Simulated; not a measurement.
# BF₂HS: one molecule under many settings

Aim: run BF₂HS under a spread of inputs, and see what each costs and gives.

The runs use an electronic-structure code, Gaussian basis; the settings change from run to run.

## (1) The molecule

An earlier PBE0-D4 in a triple-zeta def2 set relaxation fixed the geometry.

SMILES `FB(F)S`, 5 atoms, charge 0, spin multiplicity 1.

Atoms are counted from 1 here; the program's logs count them from 0.

Bond lengths: F1–B2 1.318 Å, B2–F3 1.319 Å, B2–S4 1.800 Å, S4–H5 1.342 Å. Angles: F1–B2–F3 118.2°, F1–B2–S4 119.2°, F3–B2–S4 122.6°, B2–S4–H5 94.6°.

## (2) MP2/STO-3G

Set apart from the defaults: atoms shaken by 0.03 Å.

Input file in.yaml:

```yaml
crystal:
  periodic: [false, false, false]
  atoms:
    - {symbol: F, position_ang: [0.390196, -1.784478, 0.091947]}
    - {symbol: B, position_ang: [0.122744, -0.487534, 0.241762]}
    - {symbol: F, position_ang: [-0.415735, -0.125457, 1.359603]}
    - {symbol: S, position_ang: [0.285362, 0.563804, -1.201092]}
    - {symbol: H, position_ang: [-0.271882, 1.664581, -0.513265]}
basis:
  gaussian: {orbitals: STO-3G}
hamiltonian: {xc: {name: HF}}
correlation: {method: mp2}
output: {forces: true}
```

On the command line:

```sh
> dft run in.yaml --threads 2 --pin off --events-out ev --progress --plain --max-ram 22528MiB --backend cpu
```

The log of the run:

```text
Functional definition: HF
  name "HF"
  cite "Fock, Z. Phys. 61, 126 (1930) doi:10.1007/BF01340294"
  parent pbe
  exchange = exact_x
  correlation = 0
324 factors; integrals over basis functions are off by at most 4.0e-5 eV
mean field evaluation 1: about -16714.2332 eV, gradient 2.8e1 eV
mean field evaluation 2: about -16714.3096 eV, gradient 2.8e1 eV
mean field evaluation 4: about -16717.1254 eV, gradient 1.1e0 eV
mean field evaluation 8: about -16717.1292 eV, gradient 1.3e-5 eV
mean field -16717.12918815 eV, -614.3431663874 hartree, gradient 1.4e-6 eV, S^2 0.000000; 0 other end points of the search recorded, 0 dependent functions left out
8 core orbitals not correlated: weight in the atoms' cores, before any rotation towards them, 1.000 or more for the frozen orbitals, at most 0.000 for the correlated occupied ones
reference -16717.12918815 eV, -614.3431663874 hartree; 12, 12 occupied and 5, 5 virtual orbitals, 324 factors
second order -2.87037670 eV of doubles, -0.00000000 eV of singles
the calculation of the forces begins
Total energy: -16719.99956485 eV, -614.4486507854 hartree
Atom 0 at     0.390196    -1.784478     0.091947 Å, force     0.258437     0.322802     0.256211 eV/Å
Atom 1 at     0.122744    -0.487534     0.241762 Å, force     0.057921    -1.807921    -1.654773 eV/Å
Atom 2 at    -0.415735    -0.125457     1.359603 Å, force    -0.433417     0.787465     1.487738 eV/Å
Atom 3 at     0.285362     0.563804    -1.201092 Å, force    -0.680359     2.013038     0.993778 eV/Å
Atom 4 at    -0.271882     1.664581    -0.513265 Å, force     0.797419    -1.315384    -1.082953 eV/Å
Dipole moment:    -0.031199     0.141764     0.099507 e Å
```

Run time: 0.25 s. Hardware: 2 threads of AMD EPYC 7R13, shared host.

Largest force 2.452 eV/Å, dipole 0.85 D.

## (3) wB97M-V/aug-pcseg-2

Set apart from the defaults: charge +1, multiplicity 2, coordinates scaled by 1.05, density fitting with cc-pVTZ-jkfit.

Input file in.yaml:

```yaml
crystal:
  periodic: [false, false, false]
  atoms:
    - {symbol: F, position_ang: [0.455453, -1.845976, 0.093591]}
    - {symbol: B, position_ang: [0.067216, -0.524769, 0.228566]}
    - {symbol: F, position_ang: [-0.433758, -0.110406, 1.451470]}
    - {symbol: S, position_ang: [0.237772, 0.640905, -1.249785]}
    - {symbol: H, position_ang: [-0.274393, 1.762861, -0.567311]}
basis:
  gaussian: {orbitals: aug-pcseg-2, fitting: {mean_field: cc-pVTZ-jkfit}}
total_charge: 1
magnetization: {spin_polarized: true, initial_magnetization: 1}
hamiltonian: {xc: {name: wB97M-V}}
output: {forces: true}
```

Same command.

The log of the run:

```text
Functional definition: wB97M-V
  name "wB97M-V"
  cite "Mardirossian & Head-Gordon, J. Chem. Phys. 144, 214110 (2016) doi:10.1063/1.4952647"
  cite "Becke, J. Chem. Phys. 107, 8554 (1997) doi:10.1063/1.475007"
  cite "Vydrov & Van Voorhis, J. Chem. Phys. 133, 244103 (2010) doi:10.1063/1.3521275"
  # Of w^i u^j: cxij and so on, Table III.
  parameter omega = 0.3/bohr
  parameter cx = 0.15
  parameter cx01 = 1.007
  parameter cx10 = 0.259
  parameter css00 = 0.443
  parameter css04 = -1.437
  parameter css10 = -4.535
  parameter css20 = -3.390
  parameter css43 = 4.278
  parameter cos00 = 1.000
  parameter cos10 = 1.358
  parameter cos20 = 2.924
  parameter cos21 = -8.812
  parameter cos60 = -1.390
  parameter cos61 = 9.142
  parameter b = 6.0
  parameter c = 0.01
  gx(w, u) = 1 - cx + cx01*u + cx10*w
  gss(w, u) = css00 + css04*u^4 + css10*w + css20*w^2 + css43*w^4*u^3
  gos(w, u) = cos00 + cos10*w + (cos20 + cos21*u)*w^2 + (cos60 + cos61*u)*w^6
  exchange = spin_sum(e_x_unif_sr(omega)*gx(b97_w, b97_u_x)) + cx*exact_x_sr(omega) + exact_x_lr(omega)
  correlation = spin_sum(e_c_pw_mod_same_spin*gss(b97_w, b97_u_same))
      + integral(e_c_pw_mod_opposite_spin*gos(b97_w_opposite, b97_u_opposite)) + vv10(b, c)
388 factors; integrals over basis functions are off by at most 9.1e-1 eV
388 factors; integrals over basis functions are off by at most 2.8e-2 eV
mean field evaluation 1: about -16945.8937 eV, gradient 5.5e1 eV
mean field evaluation 2: about -16922.6232 eV, gradient 9.4e1 eV
mean field evaluation 4: about -16955.2807 eV, gradient 3.5e0 eV
mean field evaluation 8: about -16955.3419 eV, gradient 1.2e-1 eV
mean field evaluation 16: about -16955.3421 eV, gradient 1.4e-4 eV
mean field -16955.34205479 eV, -623.0973277698 hartree, gradient 7.3e-5 eV, S^2 0.753012; 0 other end points of the search recorded, 0 dependent functions left out
the calculation of the forces begins
reference -16955.34212063 eV, -623.0973301895 hartree; 20, 19 occupied and 191, 192 virtual orbitals, 388 factors
Total energy: -16955.34212063 eV, -623.0973301895 hartree
Atom 0 at     0.455453    -1.845976     0.093591 Å, force    -0.982010     4.016294    -0.206607 eV/Å
Atom 1 at     0.067216    -0.524769     0.228566 Å, force    -0.421028    -3.646502     4.273883 eV/Å
Atom 2 at    -0.433758    -0.110406     1.451470 Å, force     1.378171    -0.594997    -3.806937 eV/Å
Atom 3 at     0.237772     0.640905    -1.249785 Å, force    -0.363783     1.079971     0.254880 eV/Å
Atom 4 at    -0.274393     1.762861    -0.567311 Å, force     0.388650    -0.854766    -0.515219 eV/Å
Dipole moment:     0.000591     0.902474    -0.735311 e Å
```

Wall time 12 s (2 threads of AMD EPYC 7R13, shared host); peak memory 0.67 GiB.

Largest force 5.634 eV/Å, ⟨S²⟩ 0.753.

## (4) r2SCANh/x2c-TZVPPall

Set apart from the defaults: multiplicity 3, restricted open-shell orbitals, atoms shaken by 0.15 Å.

Input file in.yaml:

```yaml
crystal:
  periodic: [false, false, false]
  atoms:
    - {symbol: F, position_ang: [0.222357, -1.827290, -0.001119]}
    - {symbol: B, position_ang: [-0.052626, -0.449561, 0.146893]}
    - {symbol: F, position_ang: [-0.575355, 0.079012, 1.189626]}
    - {symbol: S, position_ang: [0.318954, 0.662828, -1.337589]}
    - {symbol: H, position_ang: [-0.627239, 1.427838, -0.560599]}
basis:
  gaussian: {orbitals: x2c-TZVPPall}
magnetization: {spin_polarized: false, initial_magnetization: 2}
hamiltonian: {xc: {name: r2SCANh}}
output: {forces: true}
```

Launched as before.

The log of the run:

```text
Functional definition: r2SCANh
  name "r2SCANh"
  cite "Bursch, Neugebauer, Ehlert & Grimme, J. Chem. Phys. 156, 134105 (2022) doi:10.1063/5.0086040"
  cite "Furness, Kaplan, Ning, Perdew & Sun, J. Phys. Chem. Lett. 11, 8208 (2020) doi:10.1021/acs.jpclett.0c02405"
  cite "Furness, Kaplan, Ning, Perdew & Sun, J. Phys. Chem. Lett. 11, 9248 (2020) doi:10.1021/acs.jpclett.0c03077"
  parent r2scan
  parameter a = 0.1
  parameter k0 = 0.174
  parameter k1 = 0.065
  parameter a1 = 4.9479
  exchange = (1 - a)*r2scan_x(k0 = k0, k1 = k1, a1 = a1) + a*exact_x
  correlation = r2scan_c
833 factors; their error is unknown
mean field evaluation 1: about -16989.5121 eV, gradient 4.4e1 eV
mean field evaluation 2: about -16957.8918 eV, gradient 1.2e2 eV
mean field evaluation 4: about -16991.7985 eV, gradient 1.9e1 eV
mean field evaluation 8: about -16993.6327 eV, gradient 2.0e0 eV
mean field evaluation 16: about -16993.6487 eV, gradient 2.0e-1 eV
mean field evaluation 32: about -16993.6583 eV, gradient 1.1e-5 eV
mean field evaluation 64: about -16963.6874 eV, gradient 6.2e1 eV
mean field -16993.65833224 eV, -624.5054249944 hartree, gradient 1.1e-5 eV, S^2 2.000000; 4 other end points of the search recorded, 0 dependent functions left out
the calculation of the forces begins
reference -16993.65834366 eV, -624.5054254142 hartree; 21, 19 occupied and 128, 130 virtual orbitals, 833 factors
Total energy: -16993.65834366 eV, -624.5054254142 hartree
Relativity: scalar
Atom 0 at     0.222357    -1.827290    -0.001119 Å, force    -0.778594     3.351824     0.749918 eV/Å
Atom 1 at    -0.052626    -0.449561     0.146893 Å, force     1.107212    -3.446865    -1.772420 eV/Å
Atom 2 at    -0.575355     0.079012     1.189626 Å, force    -0.025932    -0.325289     0.896168 eV/Å
Atom 3 at     0.318954     0.662828    -1.337589 Å, force     2.148920    -2.117357    -1.091223 eV/Å
Atom 4 at    -0.627239     1.427838    -0.560599 Å, force    -2.451605     2.537688     1.217558 eV/Å
Dipole moment:     0.087962     0.001015    -0.033264 e Å
```

Run time: 12 s. Hardware: 2 threads of AMD EPYC 7R13, shared host; peak memory 0.52 GiB.

Largest force 4.031 eV/Å, dipole 0.45 D.

## (5) B97/aug-cc-pVTZ

This run has atoms shaken by 0.03 Å, high accuracy.

Input file in.yaml:

```yaml
crystal:
  periodic: [false, false, false]
  atoms:
    - {symbol: F, position_ang: [0.478191, -1.787836, 0.100614]}
    - {symbol: B, position_ang: [0.055849, -0.519478, 0.202372]}
    - {symbol: F, position_ang: [-0.462206, -0.107249, 1.343808]}
    - {symbol: S, position_ang: [0.220124, 0.647117, -1.214713]}
    - {symbol: H, position_ang: [-0.246325, 1.660559, -0.481229]}
basis:
  gaussian: {orbitals: aug-cc-pVTZ}
hamiltonian: {xc: {name: B97}}
accuracy: high
output: {forces: true}
```

Same command.

The log of the run:

```text
Functional definition: B97
  name "B97"
  cite "Becke, J. Chem. Phys. 107, 8554 (1997) doi:10.1063/1.475007"
  parameter cx = 0.1943
  parameter cx0 = 0.8094
  parameter cx1 = 0.5073
  parameter cx2 = 0.7481
  parameter css0 = 0.1737
  parameter css1 = 2.3487
  parameter css2 = -2.4868
  parameter cos0 = 0.9454
  parameter cos1 = 0.7471
  parameter cos2 = -4.5961
  exchange = spin_sum(e_x_unif_s*poly(b97_u_x, cx0, cx1, cx2)) + cx*exact_x
  correlation = spin_sum(e_c_pw_same_spin*poly(b97_u_same, css0, css1, css2))
      + integral(e_c_pw_opposite_spin*poly(b97_u_opposite, cos0, cos1, cos2))
3217 factors; integrals over basis functions are off by at most 3.3e-9 eV
mean field evaluation 1: about -16962.7875 eV, gradient 4.1e1 eV
mean field evaluation 2: about -16960.4730 eV, gradient 6.0e1 eV
mean field evaluation 4: about -16965.1608 eV, gradient 7.0e-1 eV
mean field evaluation 8: about -16965.2826 eV, gradient 1.6e-1 eV
mean field evaluation 16: about -16965.2826 eV, gradient 1.5e-5 eV
mean field -16965.28262216 eV, -623.4626368830 hartree, gradient 6.8e-8 eV, S^2 0.000000; 0 other end points of the search recorded, 0 dependent functions left out
the calculation of the forces begins
reference -16965.28262515 eV, -623.4626369926 hartree; 20, 20 occupied and 191, 191 virtual orbitals, 3217 factors
Total energy: -16965.28262515 eV, -623.4626369926 hartree
Atom 0 at     0.478191    -1.787836     0.100614 Å, force    -0.305654     0.779049     0.015654 eV/Å
Atom 1 at     0.055849    -0.519478     0.202372 Å, force     0.400217    -0.339246    -0.536544 eV/Å
Atom 2 at    -0.462206    -0.107249     1.343808 Å, force    -0.043348    -0.107653     0.165449 eV/Å
Atom 3 at     0.220124     0.647117    -1.214713 Å, force     0.079505    -0.659404     0.310482 eV/Å
Atom 4 at    -0.246325     1.660559    -0.481229 Å, force    -0.130720     0.327255     0.044959 eV/Å
Dipole moment:    -0.055113     0.234569    -0.025763 e Å
```

It took 25 s on 2 threads of AMD EPYC 7R13, shared host; peak memory 1.3 GiB.

Largest force 0.837 eV/Å, dipole 1.16 D.

## (6) PBE-QIDH/def2-TZVP

Options: atoms shaken by 0.03 Å.

Input file in.yaml:

```yaml
crystal:
  periodic: [false, false, false]
  atoms:
    - {symbol: F, position_ang: [0.449875, -1.722272, 0.074521]}
    - {symbol: B, position_ang: [0.023119, -0.542202, 0.240988]}
    - {symbol: F, position_ang: [-0.435428, -0.114930, 1.424668]}
    - {symbol: S, position_ang: [0.198879, 0.554980, -1.167623]}
    - {symbol: H, position_ang: [-0.233726, 1.666580, -0.516843]}
basis:
  gaussian: {orbitals: def2-TZVP}
hamiltonian: {xc: {name: PBE-QIDH}}
output: {forces: true}
```

Same command.

The log of the run:

```text
Functional definition: PBE-QIDH
  name "PBE-QIDH"
  cite "Brémond, Sancho-García, Pérez-Jiménez & Adamo, J. Chem. Phys. 141, 031101 (2014) doi:10.1063/1.4890314"
  cite "Perdew, Burke & Ernzerhof, Phys. Rev. Lett. 77, 3865 (1996) doi:10.1103/PhysRevLett.77.3865"
  parameter a = 3^(-1/3)
  parameter c = 1/3
  exchange = (1 - a)*pbe_x + a*exact_x
  correlation = (1 - c)*pbe_c + c*(mp2_os + mp2_ss)
892 factors; integrals over basis functions are off by at most 9.0e-4 eV
mean field evaluation 1: about -16946.1592 eV, gradient 3.4e1 eV
mean field evaluation 2: about -16946.2685 eV, gradient 3.4e1 eV
mean field evaluation 4: about -16948.0667 eV, gradient 1.8e0 eV
mean field evaluation 8: about -16948.0842 eV, gradient 1.6e-1 eV
mean field evaluation 16: about -16948.0843 eV, gradient 3.8e-5 eV
mean field -16948.08426718 eV, -622.8306089946 hartree, gradient 8.5e-6 eV, S^2 0.000000; 0 other end points of the search recorded, 0 dependent functions left out
8 core orbitals not correlated: weight in the atoms' cores, before any rotation towards them, 1.000 or more for the frozen orbitals, at most 0.000 for the correlated occupied ones
reference -16948.08427628 eV, -622.8306093291 hartree; 12, 12 occupied and 116, 116 virtual orbitals, 892 factors
second order -23.00341446 eV of doubles, -0.00000000 eV of singles
the calculation of the forces begins
Total energy: -16955.75208110 eV, -623.1123959588 hartree
Atom 0 at     0.449875    -1.722272     0.074521 Å, force     0.489658    -2.436390     0.175077 eV/Å
Atom 1 at     0.023119    -0.542202     0.240988 Å, force    -0.567821     2.721160     0.781130 eV/Å
Atom 2 at    -0.435428    -0.114930     1.424668 Å, force     0.264624    -0.585820    -0.861165 eV/Å
Atom 3 at     0.198879     0.554980    -1.167623 Å, force    -0.343534     0.817592     0.237122 eV/Å
Atom 4 at    -0.233726     1.666580    -0.516843 Å, force     0.157073    -0.516542    -0.332163 eV/Å
Dipole moment:    -0.051504     0.187411    -0.038558 e Å
```

Run time: 5 s. Hardware: 2 threads of AMD EPYC 7R13, shared host; peak memory 0.36 GiB.

Largest force 2.887 eV/Å, dipole 0.95 D.

[end of part 1 of 2]
